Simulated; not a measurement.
# GeH2+ (doublet): one geometry, many settings at scale of all distances = 0.895

What do other methods and options give for GeH2+ (doublet) at this geometry, and how long do they take?

Method: the settings change from run to run; program: unnamed code, Gaussian basis.

20 further runs of the same task are left out: 17 that didn't finish, 3 set aside as unsound or not needed.

**1. The geometry**

The geometry derives from a PBE0/def2-TZVP stationary point (not a proven minimum). All distances are scaled together. No spin-orbit coupling is included. The filled d shell of Ge may be among the frozen orbitals whatever the setting's name suggests; the logs give the count.

3 atoms, charge 1, spin multiplicity 2.

Atoms are counted from 1 here; the program's logs count them from 0.

Bond lengths: Ge1–H2 1.389 Å, Ge1–H3 1.389 Å. Angles: H2–Ge1–H3 120.9°.

As a file:

| atom | x (Å) | y (Å) | z (Å) |
| --- | --- | --- | --- |
| Ge1 | 0.0000 | -0.0185 | 0.0000 |
| H2 | 0.0000 | 0.6663 | -1.2081 |
| H3 | 0.0000 | 0.6663 | 1.2081 |

**2. CASSCF(1,2)/STO-3G**

in.yaml

```yaml
crystal:
  periodic: [false, false, false]
  atoms:
    - {symbol: Ge, position_ang: [0.000000, -0.018491, 0.000000]}
    - {symbol: H, position_ang: [0.000000, 0.666292, -1.208126]}
    - {symbol: H, position_ang: [0.000000, 0.666292, 1.208126]}
basis:
  gaussian: {orbitals: STO-3G, point_charges: [{charge: -0.50, position_ang: [4.283, 0.819, -0.363]}]}
total_charge: 1
magnetization: {spin_polarized: false, initial_magnetization: 1}
correlation: {active_space: {window: {electrons: 1, orbitals: 2}}}
```

Command:

```sh
dft run in.yaml --threads 1 --pin off --events-out ev --progress --plain --max-ram 2393MiB
```

Log:

```text
Functional definition: HF
  name "HF"
  cite "Fock, Z. Phys. 61, 126 (1930) doi:10.1007/BF01340294"
  parent pbe
  exchange = exact_x
  correlation = 0
204 factors; integrals over basis functions are off by at most 1.1e-5 eV
mean field evaluation 1: about -55856.2548 eV, gradient 6.0e0 eV
mean field evaluation 2: about -55856.2563 eV, gradient 6.0e0 eV
mean field evaluation 4: about -55856.5656 eV, gradient 1.2e-1 eV
mean field evaluation 8: about -55856.5657 eV, gradient 2.5e-4 eV
mean field -55856.56569893 eV, -2052.6909284958 hartree, gradient 2.8e-6 eV, S^2 0.750000; 0 other end points of the search recorded, 0 dependent functions left out
reference -55856.56569893 eV, -2052.6909284958 hartree; 17, 16 occupied and 3, 4 virtual orbitals, 204 factors
state -55856.56569893 eV, -2052.6909284958 hartree
Total energy: -55856.56569893 eV, -2052.6909284958 hartree
```

Wall time 1.2 s (1 thread of Intel Xeon at 2.50GHz, shared host).

From the report: 2 determinants; active occupations 1.00, 0.00. With so small a space the active step adds no correlation: the energy is the mean field's.

**3. NEVPT2(1,3)/aug-cc-pVDZ**

in.yaml

```yaml
crystal:
  periodic: [false, false, false]
  atoms:
    - {symbol: Ge, position_ang: [0.000000, -0.018491, 0.000000]}
    - {symbol: H, position_ang: [0.000000, 0.666292, -1.208126]}
    - {symbol: H, position_ang: [0.000000, 0.666292, 1.208126]}
basis:
  gaussian: {orbitals: aug-cc-pVDZ}
total_charge: 1
magnetization: {spin_polarized: false, initial_magnetization: 1}
correlation: {method: sc_nevpt2, electrons: outside_noble_gas, active_space: {window: {electrons: 1, orbitals: 3}}}
```

The command is unchanged.

Log:

```text
Functional definition: HF
  name "HF"
  cite "Fock, Z. Phys. 61, 126 (1930) doi:10.1007/BF01340294"
  parent pbe
  exchange = exact_x
  correlation = 0
576 factors; integrals over basis functions are off by at most 6.0e-4 eV
mean field evaluation 1: about -56494.0546 eV, gradient 7.7e0 eV
mean field evaluation 2: about -56494.0549 eV, gradient 7.7e0 eV
mean field evaluation 4: about -56494.5170 eV, gradient 4.0e-1 eV
mean field evaluation 8: about -56494.5196 eV, gradient 8.3e-5 eV
mean field -56494.51957763 eV, -2076.1353011171 hartree, gradient 1.8e-6 eV, S^2 0.750000; 0 other end points of the search recorded, 0 dependent functions left out
reference -56494.51957763 eV, -2076.1353011171 hartree; 17, 16 occupied and 37, 38 virtual orbitals, 576 factors
state -56494.51957763 eV, -2076.1353011171 hartree
state -56494.51957763 eV, -2076.1353011171 hartree; corrected -56496.17691921 eV, -2076.1962072968 hartree
WARN: 2 active orbitals are nearly empty or full. The corrections depend on them more than the energy does, and are more stable in an active space without them
Total energy: -56496.17691921 eV, -2076.1962072968 hartree
```

Wall time 7.5 s (1 thread of Intel Xeon at 2.50GHz, shared host).

From the report: 2 determinants; active occupations 1.00, 0.00, 0.00. The report marks this result as in doubt.

**4. CCSD on UHF/x2c-TZVPPall**

in.yaml

```yaml
crystal:
  periodic: [false, false, false]
  atoms:
    - {symbol: Ge, position_ang: [0.000000, -0.018491, 0.000000]}
    - {symbol: H, position_ang: [0.000000, 0.666292, -1.208126]}
    - {symbol: H, position_ang: [0.000000, 0.666292, 1.208126]}
basis:
  gaussian: {orbitals: x2c-TZVPPall}
total_charge: 1
magnetization: {spin_polarized: true, initial_magnetization: 1}
correlation: {method: ccsd, electrons: outside_noble_gas}
```

Same command.

Log:

```text
Functional definition: HF
  name "HF"
  cite "Fock, Z. Phys. 61, 126 (1930) doi:10.1007/BF01340294"
  parent pbe
  exchange = exact_x
  correlation = 0
474 factors; integrals over basis functions are off by at most 8.7e-4 eV
mean field evaluation 1: about -57086.3674 eV, gradient 7.7e0 eV
mean field evaluation 2: about -57086.3671 eV, gradient 7.7e0 eV
mean field evaluation 4: about -57086.8646 eV, gradient 1.4e0 eV
mean field evaluation 8: about -57086.8784 eV, gradient 2.1e-4 eV
mean field evaluation 16: about -57086.8789 eV, gradient 1.0e-1 eV
mean field evaluation 32: about -57084.7032 eV, gradient 1.3e0 eV
mean field -57086.87842904 eV, -2097.9040873913 hartree, gradient 9.4e-7 eV, S^2 0.754770; 1 other end points of the search recorded, 0 dependent functions left out
determinant -57086.87842904 eV, -2097.9040873913 hartree, with singles and doubles -57089.37939439 eV, -2097.9959961728 hartree
determinant -57084.73024391 eV, -2097.8251430436 hartree, with singles and doubles -57087.44381427 eV, -2097.9248649151 hartree
14 core orbitals not correlated: weight in the atoms' cores, before any rotation towards them, 0.999 or more for the frozen orbitals, at most 0.001 for the correlated occupied ones
reference -57086.87842904 eV, -2097.9040873913 hartree; 3, 2 occupied and 59, 60 virtual orbitals, 474 factors
second order -1.95303369 eV of doubles, -0.00000000 eV of singles
cycle   1  -2.42415957 eV  change   -2.0e-1 eV  update   1.5e-2
cycle   2  -2.42794015 eV  change   -3.8e-3 eV  update   3.9e-3
cycle   3  -2.43020284 eV  change   -2.3e-3 eV  update   1.4e-3
cycle   4  -2.43094395 eV  change   -7.4e-4 eV  update   3.6e-4
cycle   5  -2.43104394 eV  change   -1.0e-4 eV  update   1.2e-4
cycle   6  -2.43106570 eV  change   -2.2e-5 eV  update   4.2e-5
cycle   7  -2.43107488 eV  change   -9.2e-6 eV  update   1.2e-5
cycle   8  -2.43107484 eV  change    4.3e-8 eV  update   3.3e-6
Total energy: -57089.30950388 eV, -2097.9934277438 hartree
Relativity: scalar
```

Wall time 11 s (1 thread of Intel Xeon at 2.50GHz, shared host).

From the report: ⟨S²⟩ of the determinant 0.755 (pure doublet: 0.75); correlation -2.4311 eV; T1 0.011; largest double amplitude 0.05.

**5. BCCD(T) on ROHF/aug-cc-pVDZ**

in.yaml

```yaml
crystal:
  periodic: [false, false, false]
  atoms:
    - {symbol: Ge, position_ang: [0.000000, -0.018491, 0.000000]}
    - {symbol: H, position_ang: [0.000000, 0.666292, -1.208126]}
    - {symbol: H, position_ang: [0.000000, 0.666292, 1.208126]}
basis:
  gaussian: {orbitals: aug-cc-pVDZ}
total_charge: 1
magnetization: {spin_polarized: false, initial_magnetization: 1}
correlation: {method: bccd_t, electrons: outside_noble_gas}
accuracy: high
```

The command is unchanged.

Log:

```text
Functional definition: HF
  name "HF"
  cite "Fock, Z. Phys. 61, 126 (1930) doi:10.1007/BF01340294"
  parent pbe
  exchange = exact_x
  correlation = 0
1003 factors; integrals over basis functions are off by at most 4.7e-9 eV
mean field evaluation 1: about -56494.0507 eV, gradient 7.7e0 eV
mean field evaluation 2: about -56494.0548 eV, gradient 7.7e0 eV
mean field evaluation 4: about -56494.5170 eV, gradient 4.0e-1 eV
mean field evaluation 8: about -56494.5196 eV, gradient 9.2e-5 eV
mean field evaluation 16: about -56494.5196 eV, gradient 8.9e-8 eV
mean field evaluation 32: about -56492.3136 eV, gradient 3.8e-4 eV
mean field -56494.51964712 eV, -2076.1353036710 hartree, gradient 8.9e-8 eV, S^2 0.750000; 1 other end points of the search recorded, 0 dependent functions left out
determinant -56494.51964712 eV, -2076.1353036710 hartree, with singles and doubles -56496.68983468 eV, -2076.2150565926 hartree
determinant -56492.31359671 eV, -2076.0542328137 hartree, with singles and doubles -56494.78456439 eV, -2076.1450392011 hartree
14 core orbitals not correlated: weight in the atoms' cores, before any rotation towards them, 0.999 or more for the frozen orbitals, at most 0.001 for the correlated occupied ones
reference -56494.51964712 eV, -2076.1353036710 hartree; 3, 2 occupied and 37, 38 virtual orbitals, 1003 factors
second order -1.62897195 eV of doubles, -0.02395017 eV of singles
cycle   1  -2.16124309 eV  change   -8.5e-2 eV  update   1.3e-2
cycle   2  -2.16445135 eV  change   -3.2e-3 eV  update   4.4e-3
cycle   3  -2.16626774 eV  change   -1.8e-3 eV  update   1.3e-3
cycle   4  -2.16666157 eV  change   -3.9e-4 eV  update   4.2e-4
cycle   5  -2.16672239 eV  change   -6.1e-5 eV  update   1.6e-4
cycle   6  -2.16675036 eV  change   -2.8e-5 eV  update   5.1e-5
cycle   7  -2.16675816 eV  change   -7.8e-6 eV  update   1.5e-5
cycle   8  -2.16675644 eV  change    1.7e-6 eV  update   3.9e-6
cycle   9  -2.16675590 eV  change    5.4e-7 eV  update   1.3e-6
cycle  10  -2.16675598 eV  change   -7.5e-8 eV  update   4.6e-7
cycle  11  -2.16675601 eV  change   -2.8e-8 eV  update   1.4e-7
cycle  12  -2.16675601 eV  change   -3.5e-9 eV  update   4.4e-8
cycle  13  -2.16675602 eV  change   -1.2e-8 eV  update   2.1e-8
cycle  14  -2.16675603 eV  change   -7.5e-9 eV  update   1.2e-8
cycle  15  -2.16675603 eV  change    1.5e-9 eV  update   6.7e-8
cycle  16  -2.16675603 eV  change   7.4e-11 eV  update   1.9e-8
cycle  17  -2.16675603 eV  change    1.7e-9 eV  update   5.7e-9
cycle  18  -2.16675602 eV  change    1.3e-9 eV  update   1.7e-9
cycle  19  -2.16675602 eV  change   3.5e-10 eV  update  4.4e-10
cycle  20  -2.16675602 eV  change   7.7e-11 eV  update  1.4e-10
perturbative correction -0.03226892 eV, -0.0011858611 hartree
Total energy: -56496.71867207 eV, -2076.2161163473 hartree
```

It took 17 s on 1 thread of Intel Xeon at 2.50GHz, shared host.

From the report: correlation -2.1990 eV; largest double amplitude 0.05.

**6. CISD/aug-cc-pVDZ**

in.yaml: that of step 5 with these lines changed.

```diff
@@ -10,3 +10,3 @@
 magnetization: {spin_polarized: false, initial_magnetization: 1}
-correlation: {method: bccd_t, electrons: outside_noble_gas}
+correlation: {active_space: {ras: {orbitals: [2, 1, 37], electrons: 5, max_holes: 2, max_particles: 2}, fixed_orbitals: true}}
 accuracy: high
```

Same command.

Log:

```text
Functional definition: HF
  name "HF"
  cite "Fock, Z. Phys. 61, 126 (1930) doi:10.1007/BF01340294"
  parent pbe
  exchange = exact_x
  correlation = 0
1003 factors; integrals over basis functions are off by at most 4.7e-9 eV
mean field evaluation 1: about -56494.0507 eV, gradient 7.7e0 eV
mean field evaluation 2: about -56494.0548 eV, gradient 7.7e0 eV
mean field evaluation 4: about -56494.5170 eV, gradient 4.0e-1 eV
mean field evaluation 8: about -56494.5196 eV, gradient 9.2e-5 eV
mean field -56494.51964712 eV, -2076.1353036710 hartree, gradient 8.9e-8 eV, S^2 0.750000; 0 other end points of the search recorded, 0 dependent functions left out
reference -56494.51964712 eV, -2076.1353036710 hartree; 17, 16 occupied and 37, 38 virtual orbitals, 1003 factors
state -56496.64689164 eV, -2076.2134784651 hartree
Total energy: -56496.64689164 eV, -2076.2134784651 hartree
```

Run time: 7.5 s. Hardware: 1 thread of Intel Xeon at 2.50GHz, shared host.

From the report: 4,461 determinants.

**7. CCSDT(Q)/B/aug-cc-pVDZ**

in.yaml

```yaml
crystal:
  periodic: [false, false, false]
  atoms:
    - {symbol: Ge, position_ang: [0.000000, -0.018491, 0.000000]}
    - {symbol: H, position_ang: [0.000000, 0.666292, -1.208126]}
    - {symbol: H, position_ang: [0.000000, 0.666292, 1.208126]}
basis:
  gaussian: {orbitals: aug-cc-pVDZ}
total_charge: 1
magnetization: {spin_polarized: true, initial_magnetization: 1}
hamiltonian: {xc: {name: r2SCAN}}
correlation: {method: ccsdt_q_b, electrons: outside_noble_gas}
```

Same command.

Log:

```text
Functional definition: r2SCAN
  name "r2SCAN"
  cite "Furness, Kaplan, Ning, Perdew & Sun, J. Phys. Chem. Lett. 11, 8208 (2020) doi:10.1021/acs.jpclett.0c02405"
  cite "Furness, Kaplan, Ning, Perdew & Sun, J. Phys. Chem. Lett. 11, 9248 (2020) doi:10.1021/acs.jpclett.0c03077"
  parent r2scan
  parameter k0 = 0.174
  parameter k1 = 0.065
  parameter a1 = 4.9479
  exchange = r2scan_x(k0 = k0, k1 = k1, a1 = a1)
  correlation = r2scan_c
938 factors; integrals over basis functions are off by at most 1.3e-7 eV
mean field evaluation 1: about -56537.6755 eV, gradient 9.2e0 eV
mean field evaluation 2: about -56537.6761 eV, gradient 9.2e0 eV
mean field evaluation 4: about -56538.3334 eV, gradient 7.4e-1 eV
mean field evaluation 8: about -56538.3378 eV, gradient 3.1e-3 eV
mean field evaluation 16: about -56538.3378 eV, gradient 2.5e-6 eV
mean field -56538.33783970 eV, -2077.7455925472 hartree, gradient 2.5e-6 eV, S^2 0.752407; 0 other end points of the search recorded, 0 dependent functions left out
14 core orbitals not correlated: weight in the atoms' cores, before any rotation towards them, 0.999 or more for the frozen orbitals, at most 0.001 for the correlated occupied ones
reference -56494.19269192 eV, -2076.1232882888 hartree; 3, 2 occupied and 37, 38 virtual orbitals, 938 factors
second order -1.69019840 eV of doubles, -0.12406255 eV of singles
cycle   1  -2.16370725 eV  change   -3.5e-1 eV  update   4.4e-2
cycle   2  -2.32625206 eV  change   -1.6e-1 eV  update   1.7e-2
cycle   3  -2.33084426 eV  change   -4.6e-3 eV  update   4.2e-3
cycle   4  -2.33454129 eV  change   -3.7e-3 eV  update   1.9e-3
cycle   5  -2.33444962 eV  change    9.2e-5 eV  update   5.7e-4
cycle   6  -2.33431029 eV  change    1.4e-4 eV  update   1.9e-4
cycle   7  -2.33440784 eV  change   -9.8e-5 eV  update   6.4e-5
cycle   8  -2.33441639 eV  change   -8.6e-6 eV  update   1.9e-5
cycle   9  -2.33440598 eV  change    1.0e-5 eV  update   7.1e-6
cycle  10  -2.33440643 eV  change   -4.6e-7 eV  update   2.7e-6
cycle  11  -2.33440684 eV  change   -4.1e-7 eV  update   9.4e-7
cycle  12  -2.33440684 eV  change   -5.6e-9 eV  update   2.4e-7
perturbative correction -0.00033866 eV, -0.0000124455 hartree
Total energy: -56496.52743742 eV, -2076.2090886035 hartree
```

Wall time 38 s (1 thread of Intel Xeon at 2.50GHz, shared host); peak memory 0.26 GiB.

From the report: ⟨S²⟩ of the determinant 0.752 (pure doublet: 0.75); correlation -2.3347 eV; T1 0.022; largest double amplitude 0.05. The orbitals are Kohn-Sham ones, so correlation energy and T1 don't compare with those on Hartree-Fock orbitals.

**8. All runs side by side**

Where basis and cores are those of an earlier FCI/aug-cc-pVDZ run (-56496.7288 eV), and the state is the same kind, the miss against it is given. † marks a result that the program doubts.

| level | correlated | functions | energy (eV) | from FCI (meV) | time |
| --- | --- | --- | --- | --- | --- |
| CASSCF(1,2)/STO-3G (beside a point charge) |  | 20 | -55856.5657 |  | 1.2 s |
| NEVPT2(1,3)/aug-cc-pVDZ † | outside noble gas | 54 | -56496.1769 | 551.9 | 7.5 s |
| CCSD on UHF/x2c-TZVPPall | outside noble gas | 76 | -57089.3095 |  | 11 s |
| BCCD(T) on ROHF/aug-cc-pVDZ | outside noble gas | 54 | -56496.7187 | 10.2 | 17 s |
| CISD/aug-cc-pVDZ | outside noble gas | 54 | -56496.6469 | 82.0 | 7.5 s |
| CCSDT(Q)/B/aug-cc-pVDZ (on r2SCAN orbitals) | outside noble gas | 54 | -56496.5274 | 201.4 | 38 s |

**9. What came out**

| quantity | value |
| --- | --- |
| runs | 6 |
| quickest | CASSCF(1,2)/STO-3G (beside a point charge), 1.2 s |
| slowest | CCSDT(Q)/B/aug-cc-pVDZ (on r2SCAN orbitals), 38 s |

**Reading.** Total energies in different bases, with other cores or another treatment of relativity can't be set against each other. CCSDT(Q)/B/aug-cc-pVDZ (on r2SCAN orbitals) took 32 times as long as CASSCF(1,2)/STO-3G (beside a point charge); the jobs differ in more than the method. Among the correlated runs with a miss given, it spans +10 to +552 meV. Cores frozen from Kohn-Sham orbitals shift the total energy.
